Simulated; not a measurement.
# SrO (Fm-3m): relaxation of cell and ions, by script

What cell does SrO (Fm-3m) relax to? A script is to give a relaxation of cell and ions; the system is SrO (Fm-3m).

The COD entry's cell or inner coordinates are ideal or old and differ from later refinements, so a difference from it is no clean test against experiment.

Program: an electronic-structure code, driven from Python. Level of theory: DFT PBE+D3(BJ), plane waves, PAW. These are calculated values, not measurements.

### Step 1. The system

Symmetry: Fm-3m, No. 225, cubic system. The conventional cell has a = 5.133 Å, b = 5.133 Å, c = 5.133 Å, α = 90.00°, β = 90.00°, γ = 90.00°. Around Sr (site symmetry m-3m) lie 6 O at 2.57 Å. O (site symmetry m-3m) has 6 Sr at 2.57 Å as nearest neighbours.

No structure file is read: the coordinates are typed or built in the script.

### Step 2. The code

vcrelax_sro.py

```python
"""Relax cell and ions of SrO."""

from collections import Counter
import warnings

import dft as az
from ase import Atoms
from ase.data import atomic_numbers
from ase.io import write
import numpy as np
from pymatgen.analysis.ewald import EwaldSummation
from pymatgen.core import Structure
import spglib

def edges_and_angles(cell):
    cell = np.asarray(cell)
    a, b, c = np.linalg.norm(cell, axis=1)
    cosines = cell[1] @ cell[2] / (b * c), cell[0] @ cell[2] / (a * c), cell[0] @ cell[1] / (a * b)
    return (a, b, c, *np.degrees(np.arccos(cosines)))

warnings.simplefilter("ignore", az.DeckWarning)

system = (
    az.Lattice.of([0.0, 2.5663, 2.5663], [2.5663, 0.0, 2.5663], [2.5663, 2.5663, 0.0])
    .atom("Sr", [0.5, 0.5, 0.5])
    .atom("O", [0.0, 0.0, 0.0])
)

# part of the cell is held
setup = (
    system.calculation()
    .basis(450)
    .functional(az.Functional.PBE, dispersion="d3bj")
    .occupations("fixed")
    .kpoints(7, 7, 7)
    .relax(force_tolerance=0.01, fix_cell=["c/a", "angles"])
    .bader_charges()
)
steps = []


def follow(event):
    if event["event"] != "relax_step":
        return
    row = event["data"]
    steps.append(row)
    print(f"step {row['step']:3d}  E = {row['lagrangian_ev']:.5f} eV  largest force component = {row['allowed_force_max_ev_ang']:.4f} eV/A  P = {row['pressure_gpa']:.3f} GPa")


result = setup.session().plan(threads=1).execute(on_event=follow)
report = result.report

first, last = steps[0], steps[-1]
symbols = [site.symbol for site in result.lattice.sites]
print(f"energy gained {first['lagrangian_ev'] - last['lagrangian_ev']:.4f} eV in {len(steps) - 1} steps")
for label, vectors in (("before", first["cell_ang"]), ("after", result.lattice.cell_ang)):
    print(label, "a b c (A) {:.4f} {:.4f} {:.4f}  angles {:.2f} {:.2f} {:.2f}".format(*edges_and_angles(vectors)), f" V = {abs(np.linalg.det(vectors)):.3f} A^3")
print("final stress xx yy zz (GPa, compression positive):", np.round(np.diag(report["stress_gpa"]), 3) + 0.0)

relaxed = Atoms(symbols, positions=[site.position_ang for site in result.lattice.sites], cell=result.lattice.cell_ang, pbc=True)
write("relaxed.vasp", relaxed, format="vasp")

print("relaxed fractional positions")
for site in result.lattice.sites:
    print(f"  {site.symbol:2s}", " ".join(f"{v % 1:8.5f}" for v in np.round(site.position_frac, 5)))

fractions = [site.position_frac for site in result.lattice.sites]
numbers = [atomic_numbers[s] for s in symbols]
for tolerance in (1e-3, 1e-2, 1e-1):
    print(f"space group at {tolerance} A:", spglib.get_spacegroup((result.lattice.cell_ang, fractions, numbers), symprec=tolerance))

energy = report["free_energy_ev"]
print("SrO: {:.6f} eV = {:.6f} Ry = {:.6f} Ha".format(energy, energy / 13.605693, energy / 27.211386))
print("Fermi level {:.4f} eV, {} k-points, {} symmetry operations".format(report["fermi_energy_ev"], report["n_kpoints"], report["n_symmetry_ops"]))

final = Structure(result.lattice.cell_ang, [s.symbol for s in result.lattice.sites], [s.position_frac for s in result.lattice.sites])
# first shell of each atom, within 15 % of its shortest distance
shortest = {}
for site, neighbours in zip(final, final.get_all_neighbors(5.0)):
    for other in neighbours:
        pair = "-".join(sorted((site.specie.symbol, other.specie.symbol)))
        shortest[pair] = min(shortest.get(pair, 9e9), other.nn_distance)
for pair, distance in sorted(shortest.items(), key=lambda item: item[1]):
    print(f"shortest {pair:6s} {distance:.4f} A")

# point charges of the Bader values: a model, not a term of the DFT energy
charges = [a.partial_charge_e for a in result.bader_charges().atoms]
shift = sum(charges) / len(charges)
ionic = final.copy()
ionic.add_oxidation_state_by_site([q - shift for q in charges])
print("Bader charges", [round(q, 3) for q in charges])
print(f"point-charge energy {EwaldSummation(ionic).total_energy / len(ionic):.3f} eV/atom")
```

### Step 3. The run

Started as:

```sh
$ python vcrelax_sro.py
```

Output:

```text
step   1  E = -4115.11526 eV  largest force component = 0.0000 eV/A  P = 0.893 GPa
step   2  E = -4115.11502 eV  largest force component = 0.0000 eV/A  P = -0.799 GPa
step   3  E = -4115.11596 eV  largest force component = 0.0000 eV/A  P = -0.012 GPa
step   4  E = -4115.11616 eV  largest force component = 0.0000 eV/A  P = 0.002 GPa
energy gained 0.0009 eV in 3 steps
before a b c (A) 3.6293 3.6293 3.6293  angles 60.00 60.00 60.00  V = 33.803 A^3
after a b c (A) 3.6410 3.6410 3.6410  angles 60.00 60.00 60.00  V = 34.132 A^3
final stress xx yy zz (GPa, compression positive): [0.002 0.002 0.002]
relaxed fractional positions
  Sr  0.50000  0.50000  0.50000
  O   0.00000  0.00000  0.00000
space group at 0.001 A: Fm-3m (225)
space group at 0.01 A: Fm-3m (225)
space group at 0.1 A: Fm-3m (225)
SrO: -4115.116156 eV = -302.455462 Ry = -151.227731 Ha
Fermi level 7.8912 eV, 100 k-points, 4 symmetry operations
shortest O-Sr   2.5746 A
shortest Sr-Sr  3.6410 A
shortest O-O    3.6410 A
Bader charges [1.482, -1.482]
point-charge energy -10.734 eV/atom
```

Wall time 18 s (1 thread of Arm Neoverse V1, shared host); peak memory 0.45 GiB.

It wrote relaxed.vasp:

```text
Sr O
 1.0000000000000000
     0.0000000212421290    2.5745925605423841    2.5745926030266424
     2.5745926667530292   -0.0000000424842580    2.5745926667530292
     2.5745926030266424    2.5745925605423841    0.0000000212421290
 Sr  O
   1   1
Cartesian
  2.5745926455109003  2.5745925393002551  2.5745926455109003
  0.0000000000000000 -0.0000000000000000 -0.0000000000000000
```

Lines on the test bed's own set-up are left out of the output.

### Step 4. Size and end state of the run

The report of the run holds:

| item | value |
| --- | --- |
| SCF cycles in all | 20 |
| k-points solved | 100 |
| plane waves | 725 |
| bands | 12 |
| valence electrons | 16 |
| free energy (eV) | -4115.11616 |
| Fermi level (eV) | 7.891 |
| lowest empty less highest filled level on the mesh, by band count (eV) | 3.410 |
| pressure (GPa; positive when compressed) | 0.00 |

### Step 5. How the relaxation went

Step by step:

```csv
step,E - E(step 1) (eV/cell),largest force component (eV/Å),pressure (GPa),volume (Å³)
1,0.0000,0.0000,0.89,33.80
2,0.0002,0.0000,-0.80,34.43
3,-0.0007,0.0000,-0.01,34.13
4,-0.0009,0.0000,0.00,34.13
```

Step 1 is the start. Step 4 repeats the geometry before it on a plane-wave basis chosen anew for that cell, so its energy need not be comparable with the rows above.

Lengths and angles in the start's conventional setting:

|  | before | after | change |
| --- | --- | --- | --- |
| a (Å) | 5.133 | 5.149 | +0.3 % |
| b (Å) | 5.133 | 5.149 | +0.3 % |
| c (Å) | 5.133 | 5.149 | +0.3 % |
| volume (Å³/atom) | 16.90 | 17.07 | +1.0 % |
| shortest distance (Å) | 2.566 | 2.575 | +0.3 % |
| space group (0.01 Å) | Fm-3m | Fm-3m | same |

### Step 6. The command-line twin

The engine's input of that run, saved to a file, gives the whole log.

input.yaml

```yaml
crystal:
  lattice:
    - [0.0, 2.5663, 2.5663]
    - [2.5663, 0.0, 2.5663]
    - [2.5663, 2.5663, 0.0]
  atoms:
    - { symbol: Sr, position: [0.5, 0.5, 0.5] }
    - { symbol: O, position: [0.0, 0.0, 0.0] }
basis:
  ecutwfc: 450.0
kpoints:
  mp_grid: { grid: [7, 7, 7] }
hamiltonian:
  xc: pbe
  dispersion: d3bj
scf:
  occupations: { method: fixed }
relax:
  f_tol: 0.01
  cell: { fix: ["c/a", angles] }
output:
  bader: true
```

Started as:

```sh
$ dft run input.yaml --threads 1 --pin off --max-ram 3072MiB --backend cpu --events-out ev --progress --plain --runs-dir out
```

Output:

```text
Warning: crystal.symmetry: narrowed to the stabiliser of the fixed cell quantities (relax.cell.fix) — unitary ops 48 → 4. The narrowing is safe, since a smaller group never makes results wrong: the run goes on under it, on as many k-points as the starting group would need, or more. Excluded: 44 operations that would move a fixed cell quantity at a test strain (relax.cell.fix fixes alpha, beta, gamma, c/a). The cell can leave their symmetry as it relaxes.
Warning: RAYON_NUM_THREADS=1 ignored (pool sized by the plan → 1); use --threads N
The last accepted step is kept in <dir> (removed where the run ends without a failure and the disk answers)
Engine: dft, aarch64-unknown-linux-gnu
Pseudopotentials: kind: paw
Pseudopotential: Sr, paw, valence charge 10, recommended cutoff 420 eV (normal), Sr.paw
Pseudopotential: O, paw, valence charge 6, recommended cutoff 420 eV (normal), O.paw
Functional definition: PBE
  parameter kappa = 0.804
  parameter beta = 0.06672455060314922
  exchange = pbe_x(kappa = kappa, mu = beta*pi^2/3)
  correlation = pbe_c(beta = beta)
Crystal: 2 atoms, lattice volume = 33.803 Å³
Basis set: ecut = 450 eV, 725 PW (Γ), exchange–correlation on 54×54×54 points (8 copies of the dense FFT grid, shifted against one another)
Bands: 12, of which v1, the nominal top of the filled ones, is band 8 counted from 1 (7 counted from 0)
Symmetry: 4 space group operations
k-points: 100 of 343
Non-local potential: Sr, projectors of the file, l = 0: 3, l = 1: 2, l = 2: 2
Non-local potential: O, projectors of the file, l = 0: 2, l = 1: 2, l = 2: 1
PAW form: soft (Blöchl's): semilocal exchange-correlation on the pseudo side does not see the compensation charge
PAW one-centre angular grid: Sr, 110 points (default); XC on 64 Gauss nodes
PAW one-centre angular grid: O, 110 points (default); XC on 64 Gauss nodes
Initial density: superposition of atomic densities (neutral atoms: chi_scale 0, normalization atom), corrected by the library's trained network
Initial wavefunctions: pseudopotential atomic-orbital guess
Functional: x = pbe(κ = 0.804, μ = 0.2195149727645171), c = pbe(β = 0.06672455060314922)
SCF iter   1: F=—  HF=-4115.114943 eV  |F-HF|=—  |Δ(HF+E_count)|=         —  Δρ=6.30e-4  dr2=2.06e-5  ethr=1.77e-3  ⟨swp⟩=5.9  Hψ=7804  notcnv=0  defer=186
preconditioner: auto → none  [insulator: Δε(μ)=3.397 eV  Ē_g=16.219 eV  n_scr=8 (ndim 8)  ℏωp=23.9 eV  f_vac=0.000  ε∞_Penn≈3.2]
SCF iter   2: F=—  HF=-4115.115216 eV  |F-HF|=—  |Δ(HF+E_count)|=   2.73e-4  Δρ=4.66e-4  dr2=5.86e-5  ethr=1.29e-7  ⟨swp⟩=3.5  Hψ=3676  notcnv=0  defer=198
SCF iter   3: F=—  HF=-4115.115248 eV  |F-HF|=—  |Δ(HF+E_count)|=   3.14e-5  Δρ=3.94e-4  dr2=3.21e-5  ethr=1.29e-7  ⟨swp⟩=2.2  Hψ=1934  notcnv=0  defer=198
SCF iter   4: F=—  HF=-4115.115258 eV  |F-HF|=—  |Δ(HF+E_count)|=   1.04e-5  Δρ=1.73e-4  dr2=9.62e-6  ethr=1.29e-7  ⟨swp⟩=2.6  Hψ=1537  notcnv=0  defer=198
SCF iter   5: F=—  HF=-4115.115256 eV  |F-HF|=—  |Δ(HF+E_count)|=   1.75e-6  Δρ=3.64e-5  dr2=3.45e-7  ethr=6.01e-8  ⟨swp⟩=2.0  Hψ=1498  notcnv=0  defer=198
SCF iter   6: F=-4115.115256 eV  HF=-4115.115256 eV  |F-HF|=1.68e-9  |Δ(HF+E_count)|=   1.01e-8  Δρ=3.89e-6  dr2=3.51e-9  ethr=6.25e-10  ⟨swp⟩=3.4  Hψ=4723  notcnv=0
SCF 1 converged in 6 iterations: F = -4115.115256 eV  dr2 = 3.51e-9
relax step   1: F+E_penalty+E_count = -4115.11525645 eV  Δ(F+E_penalty+E_count) = +0.000e0 eV  max|allowed force component| = 1.085e-30 eV/Å  Δτ_max = 0.0000 Å  P = +0.893 GPa  Ω = 33.803 Å³  fix = [alpha, beta, gamma, c/a]  reactions: alpha -0.000, beta -0.000, gamma -0.000 GPa/rad  (6 SCF iters, dr2 threshold 1.00e-7 eV, accepted)
Crystal: 2 atoms, lattice volume = 34.431 Å³
Initial density: handed on by an earlier stage of this run
Initial wavefunctions: those handed on with the density
iter 1 solved again at ethr=9.45e-7 eV; its pass at ethr=3.10e-3 eV (dr2=1.51e-4 eV) is discarded
SCF iter   1: F=—  HF=-4115.114961 eV  |F-HF|=—  |Δ(HF+E_count)|=         —  Δρ=7.42e-4  dr2=1.42e-4  ethr=9.45e-7  ⟨swp⟩=2.2  Hψ=7600  notcnv=0  defer=99
automatic band count: iteration 1 solves 11 bands in place of 12: the levels show a gap, and the empty bands left out lie too high to hold charge; the band table lists the bands solved (type scf.n_extra_bands for more)
preconditioner: auto → none  [insulator: Δε(μ)=3.416 eV  Ē_g=15.590 eV  n_scr=8 (ndim 8)  ℏωp=23.7 eV  f_vac=0.000  ε∞_Penn≈3.3]
SCF iter   2: F=—  HF=-4115.115000 eV  |F-HF|=—  |Δ(HF+E_count)|=   3.89e-5  Δρ=3.96e-4  dr2=4.91e-5  ethr=8.85e-7  ⟨swp⟩=2.3  Hψ=1868  notcnv=0  defer=99
SCF iter   3: F=—  HF=-4115.115013 eV  |F-HF|=—  |Δ(HF+E_count)|=   1.29e-5  Δρ=3.20e-4  dr2=3.08e-5  ethr=3.07e-7  ⟨swp⟩=2.1  Hψ=1454  notcnv=0  defer=100
SCF iter   4: F=—  HF=-4115.115018 eV  |F-HF|=—  |Δ(HF+E_count)|=   5.01e-6  Δρ=4.89e-5  dr2=5.58e-7  ethr=1.92e-7  ⟨swp⟩=2.0  Hψ=1400  notcnv=0  defer=100
SCF iter   5: F=-4115.115019 eV  HF=-4115.115019 eV  |F-HF|=5.42e-9  |Δ(HF+E_count)|=   6.68e-7  Δρ=8.39e-6  dr2=1.26e-8  ethr=1.25e-9  ⟨swp⟩=5.2  Hψ=4516  notcnv=0
SCF 2 converged in 5 iterations: F = -4115.115019 eV  dr2 = 1.26e-8
relax step   2: F+E_penalty+E_count = -4115.11501886 eV  Δ(F+E_penalty+E_count) = +2.376e-4 eV  max|allowed force component| = 1.602e-31 eV/Å  Δτ_max = 0.0000 Å  P = -0.799 GPa  Ω = 34.431 Å³  energy of the carried Pulay correction = -3.682e-4 eV  fix = [alpha, beta, gamma, c/a]  reactions: alpha +0.000, beta -0.000, gamma +0.000 GPa/rad  (5 SCF iters, dr2 threshold 2.00e-7 eV, accepted)
Crystal: 2 atoms, lattice volume = 34.132 Å³
iter 1 solved again at ethr=2.63e-7 eV; its pass at ethr=3.10e-3 eV (dr2=4.21e-5 eV) is discarded
SCF iter   1: F=—  HF=-4115.115950 eV  |F-HF|=—  |Δ(HF+E_count)|=         —  Δρ=3.49e-4  dr2=3.03e-5  ethr=2.63e-7  ⟨swp⟩=3.5  Hψ=7683  notcnv=0  defer=92
automatic band count: iteration 1 solves 11 bands in place of 12: the levels show a gap, and the empty bands left out lie too high to hold charge; the band table lists the bands solved (type scf.n_extra_bands for more)
preconditioner: auto → none  [insulator: Δε(μ)=3.409 eV  Ē_g=15.619 eV  n_scr=8 (ndim 8)  ℏωp=23.8 eV  f_vac=0.000  ε∞_Penn≈3.3]
SCF iter   2: F=—  HF=-4115.115954 eV  |F-HF|=—  |Δ(HF+E_count)|=   4.19e-6  Δρ=1.81e-4  dr2=1.02e-5  ethr=1.89e-7  ⟨swp⟩=2.3  Hψ=1640  notcnv=0  defer=92
SCF iter   3: F=—  HF=-4115.115957 eV  |F-HF|=—  |Δ(HF+E_count)|=   2.85e-6  Δρ=1.52e-4  dr2=6.88e-6  ethr=6.37e-8  ⟨swp⟩=2.1  Hψ=1460  notcnv=0  defer=96
SCF iter   4: F=-4115.115958 eV  HF=-4115.115958 eV  |F-HF|=1.05e-7  |Δ(HF+E_count)|=   8.01e-7  Δρ=2.29e-5  dr2=1.18e-7  ethr=1.25e-9  ⟨swp⟩=4.0  Hψ=5099  notcnv=0
SCF 3 converged in 4 iterations: F = -4115.115958 eV  dr2 = 1.18e-7
relax step   3: F+E_penalty+E_count = -4115.11595791 eV  Δ(F+E_penalty+E_count) = -9.390e-4 eV  max|allowed force component| = 1.183e-30 eV/Å  Δτ_max = 0.0000 Å  P = -0.012 GPa  Ω = 34.132 Å³  energy of the carried Pulay correction = -1.934e-4 eV  fix = [alpha, beta, gamma, c/a]  reactions: alpha +0.000, beta -0.000, gamma +0.000 GPa/rad  (4 SCF iters, dr2 threshold 2.00e-7 eV, accepted)
Initial wavefunctions: pseudopotential atomic-orbital guess (no wavefunctions were taken with the density)
iter 1 solved again at ethr=1.45e-6 eV; its pass at ethr=3.10e-3 eV (dr2=2.32e-4 eV) is discarded
SCF iter   1: F=—  HF=-4115.116162 eV  |F-HF|=—  |Δ(HF+E_count)|=         —  Δρ=3.46e-5  dr2=1.46e-7  ethr=1.45e-6  ⟨swp⟩=3.0  Hψ=10910  notcnv=0  defer=198
eigensolver tolerance schedule: the retry pair's looser diagonalisation over-reported the residual by 1589.34 of it (diagonalisation noise at 2.90 of the residual, at the tolerance the schedule requests for it); recorded, not acted on — ethr = c·dr2/N_el stays at c = 1.0e-1
preconditioner: auto → none  [insulator: Δε(μ)=3.410 eV  Ē_g=16.182 eV  n_scr=8 (ndim 8)  ℏωp=23.8 eV  f_vac=0.000  ε∞_Penn≈3.2]
SCF iter   2: F=—  HF=-4115.116156 eV  |F-HF|=—  |Δ(HF+E_count)|=   5.38e-6  Δρ=1.98e-5  dr2=5.14e-8  ethr=9.12e-10  ⟨swp⟩=2.9  Hψ=2395  notcnv=0  defer=192
SCF iter   3: F=—  HF=-4115.116156 eV  |F-HF|=—  |Δ(HF+E_count)|=   7.67e-8  Δρ=1.25e-5  dr2=4.69e-8  ethr=3.21e-10  ⟨swp⟩=2.7  Hψ=1805  notcnv=0  defer=192
SCF iter   4: F=—  HF=-4115.116156 eV  |F-HF|=—  |Δ(HF+E_count)|=   7.89e-9  Δρ=1.36e-6  dr2=4.13e-10  ethr=2.93e-10  ⟨swp⟩=2.0  Hψ=1500  notcnv=0  defer=192
SCF iter   5: F=-4115.116156 eV  HF=-4115.116156 eV  |F-HF|=2.73e-11  |Δ(HF+E_count)|=  8.14e-10  Δρ=3.58e-7  dr2=9.36e-12  ethr=1.00e-12  ⟨swp⟩=5.9  Hψ=6853  notcnv=0
SCF 4 converged in 5 iterations: F = -4115.116156 eV  dr2 = 9.36e-12
relax step   4: F+E_penalty+E_count = -4115.11615631 eV  Δ(F+E_penalty+E_count) = -1.984e-4 eV  max|allowed force component| = 3.944e-31 eV/Å  Δτ_max = 0.0000 Å  P = +0.002 GPa  Ω = 34.132 Å³  fix = [alpha, beta, gamma, c/a]  reactions: alpha -0.000, beta -0.000, gamma -0.000 GPa/rad  stress off target by 1.70e-3 GPa on what of the cell is left free  SCF on the basis re-selected at this cell (its energy is not comparable with the rows above)  (5 SCF iters)
basis re-selected at this cell: Δ(F+E_penalty+E_count) = -1.984e-4 eV, ΔP = +0.014 GPa vs the last step (what re-selecting the basis moved, of the pressure what is left beyond the Pulay correction that the steps carried, after the strain that the cell walked since its last selection, with what the two solves' SCF thresholds leave and, on support functions, any second-order correction that the steps lacked; it is no measure of the basis error at this ecutwfc). This SCF's stress stands 1.70e-3 GPa from its target on what of the cell is left free (relax.cell.stress_tol is 5.00e-2 GPa) and its largest allowed force component is 3.94e-31 eV/Å (relax.f_tol is 1.00e-2 eV/Å): within both
SCF converged after 5 iterations
Free energy (F): -4115.116156 eV
Harris-Foulkes:  -4115.116156 eV  (|F-HF|=2.73e-11)
Internal energy: -4115.116156 eV  (E = F + TS)
E sigma→0 (E₀):  -4115.116156 eV
Fermi energy:    7.891152 eV
--- Per-component energies (eV) ---
  E_band       = -58.697783
  E_kinetic    = 422.990280
  E_local      = -865.996899  (includes V_loc(G=0)·N_el)
  E_nonlocal   = 250.283354
  E_hartree    = 234.575923
  E_xc         = -249.394536
  E_vxc        = -259.195945  (∫ρ·V_xc dr)
  E_paw        = -2852.377651  (= ΣΔE_a)
  E_vpaw       = -75.932402  (= ΣTr[D̂ρ^β])
  E_aug_tail   = 0.002003  (compensation charges beyond the density's cutoff)
  E_ewald      = -1054.709088
  E_disp       = -0.489542  (pairwise vdW)
  E_smearing   = -0.000000  (= −TS)
  E_closure    = -0.000000  (closes the sum)
  Σ components = -4115.116156   (vs F -4115.116156, Δ=0.00e0)
--- Forces (eV/Å), atoms counted from 1 ---
  atom   1  Sr    -0.00000000    -0.00000000     0.00000000
  atom   2  O      0.00000000    -0.00000000     0.00000000
  max |Σ_I F_I| component: 2.37e-30 eV/Å
--- Stress (GPa, compression-positive) ---
        0.001696       0.000001      -0.000002
        0.000001       0.001698       0.000001
       -0.000002       0.000001       0.001696
  P = ⅓ Tr σ = 0.0017 GPa (0.017 kbar)
--- Relaxed structure (3 steps of the walk, 3 accepted, 1 SCFs on fresh bases) ---
  F+E_penalty+E_count = -4115.11615631 eV   max|allowed force component| = 3.944e-31 eV/Å   (the final SCF, on the basis selected at the relaxed cell)
  cell:  # Å, volume = 34.1315 Å³
    - [2.124212902243121e-8, 2.574592560542384, 2.5745926030266424]
    - [2.5745926667530292, -4.248425804680766e-8, 2.5745926667530292]
    - [2.5745926030266424, 2.574592560542384, 2.124212902270226e-8]
  atoms:
    - { symbol: Sr, position: [0.5, 0.4999999999999999, 0.5000000000000001] }
    - { symbol: O, position: [-4.690005114938367e-36, 7.157035121228583e-40, 4.690005114938367e-36] }
--- Bader charges: 2 sites ---
  site symbol  charge [e]  shift [e]
     0     Sr      1.4820     0.0001
     1      O     -1.4820     0.0001
  estimated error of the sums over rays = 1.4e-4 e
```

Wall time 16 s (1 thread of Arm Neoverse V1, shared host); peak memory 0.32 GiB.

Script and command line differ by 0.000 meV in the energy.

### Step 7. What came out

| quantity | value |
| --- | --- |
| free energy | -4115.1162 eV (-2057.5581 eV/atom) |
| Bader charges | Sr +1.48, O -1.48 e |
| moves of the relaxation | 2 |
| energy gained (ahead of the last change of basis) | 0.4 meV/atom |
| last largest force component | 0.0000 eV/Å |
| relaxed conventional cell | a = 5.149 Å, b = 5.149 Å, c = 5.149 Å, α = 90.00°, β = 90.00°, γ = 90.00° |
| space group at the end | Fm-3m |

**Reading.** Over 2 moves the cell grew by 1.0 % in volume, and the space group stayed Fm-3m. By Bader's charges (1.5 e at most) the bonding is largely ionic. Reading the output:
- Forces vanish by symmetry, so the ions can't move, and the end may be a saddle.
- The Fermi level of a run with fixed occupations marks the highest occupied state on its mesh, not mid-gap.
- An absolute Fermi energy rests on an arbitrary zero of the periodic potential and has no direct meaning.
- Energies along a relaxation are free energies. Rows at an unchanged volume are solved on a plane-wave basis chosen afresh for that cell, so the energy jumps there and such rows are no steps of the walk.
- Edges and angles that the script prints are those of the cell as typed, here a primitive one.
- Of the deposited cell: the entry's cell lengths or inner coordinates differ somewhat from later room-temperature determinations.
